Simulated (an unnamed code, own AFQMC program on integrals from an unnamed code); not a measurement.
# RuOF (doublet): quantum Monte Carlo beside coupled cluster at angle O2–Ru1–F3 = 180.0°, def2-SVP

How near does AFQMC come to the top of the ladder for RuOF (doublet)?

Program: unnamed code, Gaussian basis, and an in-house AFQMC program on its integrals; all values are calculated. Level of theory: def2-SVP, frozen cores. These are calculated values, not measurements.

The runs, in order: PBE (unrestricted); CCSD(T) on UHF; r2SCAN (unrestricted); PBE0 (unrestricted); B3LYP (unrestricted); CCSDT(Q) on UHF; wB97M-V (unrestricted); B2PLYP (unrestricted); Phaseless AFQMC, CISD trial on UHF; Phaseless AFQMC, single-determinant trial on UHF.

## 1. The system

The geometry derives from a PBE0/def2-TZVP stationary point (not a proven minimum). One angle is set to the value named; bond lengths are kept. No spin-orbit coupling is included. Elements past krypton take def2 core potentials.

3 atoms, charge 0, spin multiplicity 2.

Atoms are counted from 1 here; the program's logs count them from 0.

Bond lengths: Ru1–O2 1.615 Å, Ru1–F3 1.823 Å. Angles: O2–Ru1–F3 180.0°.

As a file:

```
atom    x (Å)    y (Å)     z (Å)
 Ru1  0.00000  0.00000  -0.06930
  O2  0.00000  0.00000  -1.68440
  F3  0.00000  0.00000   1.75370
```

## 2. PBE (unrestricted)

in.yaml

```yaml
crystal:
  periodic: [false, false, false]
  atoms:
    - {symbol: Ru, position_ang: [0.000000, 0.000000, -0.069300]}
    - {symbol: O, position_ang: [0.000000, 0.000000, -1.684400]}
    - {symbol: F, position_ang: [0.000000, 0.000000, 1.753700]}
basis:
  gaussian: {orbitals: def2-SVP}
magnetization: {spin_polarized: true, initial_magnetization: 1}
hamiltonian: {xc: {name: PBE}}
output: {orbitals: {seedname: orbitals}}
```

Run with:

```bash
dft run in.yaml --threads 1 --pin off --events-out ev --progress --plain --max-ram 8192MiB --backend cpu
```

Standard output:

```text
Functional definition: PBE
  name "PBE"
  cite "Perdew, Burke & Ernzerhof, Phys. Rev. Lett. 77, 3865 (1996) doi:10.1103/PhysRevLett.77.3865"
  parent pbe
  parameter kappa = 0.804
  parameter beta = 0.06672455060314922
  exchange = pbe_x(kappa = kappa, mu = beta*pi^2/3)
  correlation = pbe_c(beta = beta)
590 factors; their error is unknown
mean field evaluation 1: about -7331.7740 eV, gradient 3.8e1 eV
mean field evaluation 2: about -7248.5504 eV, gradient 1.4e2 eV
mean field evaluation 4: about -7336.9837 eV, gradient 1.4e1 eV
mean field evaluation 8: about -7337.6821 eV, gradient 6.5e-1 eV
mean field evaluation 16: about -7337.6684 eV, gradient 2.7e-4 eV
mean field evaluation 32: about -7336.9747 eV, gradient 1.8e-3 eV
mean field evaluation 64: about -7336.9747 eV, gradient 3.6e-4 eV
mean field evaluation 96: about -7335.6911 eV, gradient 1.4e1 eV
mean field evaluation 128: about -7334.5623 eV, gradient 4.7e0 eV
mean field evaluation 160: about -7336.3449 eV, gradient 2.6e0 eV
mean field -7337.66842654 eV, -269.6543410249 hartree, gradient 7.7e-6 eV, S^2 0.751488; 9 other end points of the search recorded, 0 dependent functions left out
reference -7337.66847601 eV, -269.6543428430 hartree; 17, 16 occupied and 42, 43 virtual orbitals, 590 factors
Total energy: -7337.66847601 eV, -269.6543428430 hartree
```

Wall time 14 s (1 thread of AMD EPYC 7R13 (Zen 3), shared host); peak memory 1.7 GiB.

From the report: ⟨S²⟩ of the determinant 0.751 (pure doublet: 0.75).

## 3. CCSD(T) on UHF

Changes to in.yaml since step 2:

```diff
@@ -9,3 +9,2 @@
 magnetization: {spin_polarized: true, initial_magnetization: 1}
-hamiltonian: {xc: {name: PBE}}
-output: {orbitals: {seedname: orbitals}}
+correlation: {method: ccsd_t, electrons: outside_noble_gas, hamiltonian_folder: ham}
```

Run with:

```bash
dft run in.yaml --threads 1 --pin off --events-out ev --progress --plain --max-ram 24576MiB --backend cuda --devices 0, --max-vram 18GiB
```

Standard output (excerpt; [...] marks lines left out):

```text
Functional definition: HF
  name "HF"
  cite "Fock, Z. Phys. 61, 126 (1930) doi:10.1007/BF01340294"
  parent pbe
[...]
588 factors; integrals over basis functions are off by at most 1.3e-3 eV
[...]
mean field -7297.60461714 eV, -268.1820231858 hartree, gradient 2.9e-6 eV, S^2 2.014863; 69 other end points of the search recorded, 0 dependent functions left out
determinant -7297.60461714 eV, -268.1820231858 hartree, with singles and doubles -7313.08593864 eV, -268.7509512573 hartree
determinant -7297.60369358 eV, -268.1819892457 hartree, with singles and doubles -7313.24167167 eV, -268.7566743405 hartree
determinant -7297.59972668 eV, -268.1818434647 hartree, with singles and doubles -7313.23384561 eV, -268.7563867383 hartree
determinant -7297.58832755 eV, -268.1814245545 hartree, with singles and doubles -7313.06153156 eV, -268.7500543136 hartree
[...]
determinant -7297.29880803 eV, -268.1707849083 hartree, with singles and doubles -7313.16216539 eV, -268.7537525389 hartree
determinant -7297.22122831 eV, -268.1679339063 hartree, with singles and doubles -7313.57392059 eV, -268.7688842632 hartree
determinant -7297.05925829 eV, -268.1619816176 hartree, with singles and doubles -7313.55042047 eV, -268.7680206499 hartree
determinant -7297.02756372 eV, -268.1608168637 hartree, with singles and doubles -7313.54386876 eV, -268.7677798788 hartree
6 core orbitals not correlated: weight in the atoms' cores, before any rotation towards them, 0.988 or more for the frozen orbitals, at most 0.007 for the correlated occupied ones
reference -7297.02756372 eV, -268.1608168637 hartree; 11, 10 occupied and 42, 43 virtual orbitals, 588 factors
second order -17.16603809 eV of doubles, -0.00000000 eV of singles
cycle   1  -16.51629999 eV  change    5.1e-6 eV  update   1.3e-5
perturbative correction -0.88576738 eV, -0.0325513508 hartree
Total energy: -7314.42963109 eV, -268.8003310440 hartree
```

Run time: 32 s. Hardware: 1 × NVIDIA H100 80GB HBM3 with 1 thread of AMD EPYC 7R13 (Zen 3), shared host; peak host memory 1.7 GiB.

From the report: ⟨S²⟩ of the determinant 0.847 (pure doublet: 0.75); correlation -17.4021 eV; T1 0.044; largest double amplitude 0.06.

This run also writes the integrals to the folder ham.

## 4. r2SCAN (unrestricted)

Changes to in.yaml since step 3:

```diff
@@ -9,2 +9,2 @@
 magnetization: {spin_polarized: true, initial_magnetization: 1}
-correlation: {method: ccsd_t, electrons: outside_noble_gas, hamiltonian_folder: ham}
+hamiltonian: {xc: {name: r2SCAN}}
```

Run with:

```bash
dft run in.yaml --threads 1 --pin off --events-out ev --progress --plain --max-ram 8192MiB --backend cpu
```

Standard output (excerpt; [...] marks lines left out):

```text
Functional definition: r2SCAN
  name "r2SCAN"
  cite "Furness, Kaplan, Ning, Perdew & Sun, J. Phys. Chem. Lett. 11, 8208 (2020) doi:10.1021/acs.jpclett.0c02405"
  cite "Furness, Kaplan, Ning, Perdew & Sun, J. Phys. Chem. Lett. 11, 9248 (2020) doi:10.1021/acs.jpclett.0c03077"
  parent r2scan
[...]
590 factors; their error is unknown
[...]
mean field -7339.99620850 eV, -269.7398854344 hartree, gradient 1.9e-5 eV, S^2 0.985968; 14 other end points of the search recorded, 0 dependent functions left out
reference -7339.99623655 eV, -269.7398864651 hartree; 17, 16 occupied and 42, 43 virtual orbitals, 590 factors
Total energy: -7339.99623655 eV, -269.7398864651 hartree
```

Run time: 45 s. Hardware: 1 thread of AMD EPYC 7R13 (Zen 3), shared host; peak memory 1.7 GiB.

From the report: ⟨S²⟩ of the determinant 0.986 (pure doublet: 0.75).

## 5. PBE0 (unrestricted)

Changes to in.yaml since step 4:

```diff
@@ -9,2 +9,3 @@
 magnetization: {spin_polarized: true, initial_magnetization: 1}
-hamiltonian: {xc: {name: r2SCAN}}
+hamiltonian: {xc: {name: PBE0}}
+output: {orbitals: {seedname: orbitals}}
```

Same command.

Standard output (excerpt; [...] marks lines left out):

```text
Functional definition: PBE0
  name "PBE0"
  cite "Adamo & Barone, J. Chem. Phys. 110, 6158 (1999) doi:10.1063/1.478522"
  cite "Perdew, Burke & Ernzerhof, Phys. Rev. Lett. 77, 3865 (1996) doi:10.1103/PhysRevLett.77.3865"
  parent pbe
[...]
588 factors; integrals over basis functions are off by at most 1.3e-3 eV
[...]
mean field -7335.58691300 eV, -269.5778468134 hartree, gradient 2.6e-6 eV, S^2 0.752511; 2 other end points of the search recorded, 0 dependent functions left out
reference -7335.58695112 eV, -269.5778482142 hartree; 17, 16 occupied and 42, 43 virtual orbitals, 588 factors
Total energy: -7335.58695112 eV, -269.5778482142 hartree
```

Run time: 5.5 s. Hardware: 1 thread of AMD EPYC 7R13 (Zen 3), shared host; peak memory 1.7 GiB.

From the report: ⟨S²⟩ of the determinant 0.753 (pure doublet: 0.75).

## 6. B3LYP (unrestricted)

Changes to in.yaml since step 5:

```diff
@@ -9,3 +9,2 @@
 magnetization: {spin_polarized: true, initial_magnetization: 1}
-hamiltonian: {xc: {name: PBE0}}
-output: {orbitals: {seedname: orbitals}}
+hamiltonian: {xc: {name: B3LYP}}
```

Same command.

Standard output (excerpt; [...] marks lines left out):

```text
Functional definition: B3LYP
  name "B3LYP"
  cite "Stephens, Devlin, Chabalowski & Frisch, J. Phys. Chem. 98, 11623 (1994) doi:10.1021/j100096a001"
  cite "Becke, Phys. Rev. A 38, 3098 (1988) doi:10.1103/PhysRevA.38.3098"
  cite "Lee, Yang & Parr, Phys. Rev. B 37, 785 (1988) doi:10.1103/PhysRevB.37.785"
  cite "Vosko, Wilk & Nusair, Can. J. Phys. 58, 1200 (1980) doi:10.1139/p80-159"
[...]
588 factors; integrals over basis functions are off by at most 1.3e-3 eV
[...]
mean field -7341.78714259 eV, -269.8057010480 hartree, gradient 3.5e-6 eV, S^2 0.751421; 4 other end points of the search recorded, 0 dependent functions left out
reference -7341.78736651 eV, -269.8057092770 hartree; 17, 16 occupied and 42, 43 virtual orbitals, 588 factors
Total energy: -7341.78736651 eV, -269.8057092770 hartree
```

It took 8.5 s on 1 thread of AMD EPYC 7R13 (Zen 3), shared host; peak memory 1.7 GiB.

From the report: ⟨S²⟩ of the determinant 0.751 (pure doublet: 0.75).

## 7. CCSDT(Q) on UHF

Changes to in.yaml since step 6:

```diff
@@ -9,2 +9,2 @@
 magnetization: {spin_polarized: true, initial_magnetization: 1}
-hamiltonian: {xc: {name: B3LYP}}
+correlation: {method: ccsdt_q, electrons: outside_noble_gas}
```

Run with:

```bash
dft run in.yaml --threads 1 --pin off --events-out ev --progress --plain --max-ram 24576MiB --backend cuda --devices 0, --max-vram 18GiB
```

Standard output (excerpt; [...] marks lines left out):

```text
Functional definition: HF
  name "HF"
  cite "Fock, Z. Phys. 61, 126 (1930) doi:10.1007/BF01340294"
  parent pbe
[...]
1045 factors; integrals over basis functions are off by at most 2.8e-7 eV
[...]
mean field -7297.60500829 eV, -268.1820375603 hartree, gradient 2.9e-6 eV, S^2 2.014818; 67 other end points of the search recorded, 0 dependent functions left out
determinant -7297.60500829 eV, -268.1820375603 hartree, with singles and doubles -7313.08635104 eV, -268.7509664129 hartree
determinant -7297.60403805 eV, -268.1820019047 hartree, with singles and doubles -7313.24205052 eV, -268.7566882631 hartree
determinant -7297.58872399 eV, -268.1814391235 hartree, with singles and doubles -7313.06195056 eV, -268.7500697115 hartree
determinant -7297.49040525 eV, -268.1778259762 hartree, with singles and doubles -7312.73167325 eV, -268.7379322444 hartree
[...]
determinant -7297.22159740 eV, -268.1679474699 hartree, with singles and doubles -7313.57429961 eV, -268.7688981920 hartree
determinant -7297.05962978 eV, -268.1619952699 hartree, with singles and doubles -7313.55079950 eV, -268.7680345788 hartree
determinant -7297.02792972 eV, -268.1608303139 hartree, with singles and doubles -7313.54424139 eV, -268.7677935729 hartree
6 core orbitals not correlated: weight in the atoms' cores, before any rotation towards them, 0.988 or more for the frozen orbitals, at most 0.007 for the correlated occupied ones
reference -7297.02792972 eV, -268.1608303139 hartree; 11, 10 occupied and 42, 43 virtual orbitals, 1045 factors
second order -17.16610941 eV of doubles, -0.00000000 eV of singles
cycle   1  -14.95035342 eV  change     2.2e0 eV  update   2.9e-1
[...]
cycle  29  -17.44318393 eV  change    6.1e-7 eV  update   2.2e-6
perturbative correction -0.12010806 eV, -0.0044138899 hartree
Total energy: -7314.59122171 eV, -268.8062693897 hartree
```

It took 45 s on 1 × NVIDIA H100 80GB HBM3 with 1 thread of AMD EPYC 7R13 (Zen 3), shared host; peak host memory 1.7 GiB.

From the report: ⟨S²⟩ of the determinant 0.847 (pure doublet: 0.75); correlation -17.5633 eV; T1 0.046; largest double amplitude 0.08.

(Part 1 of 2 ends here.)
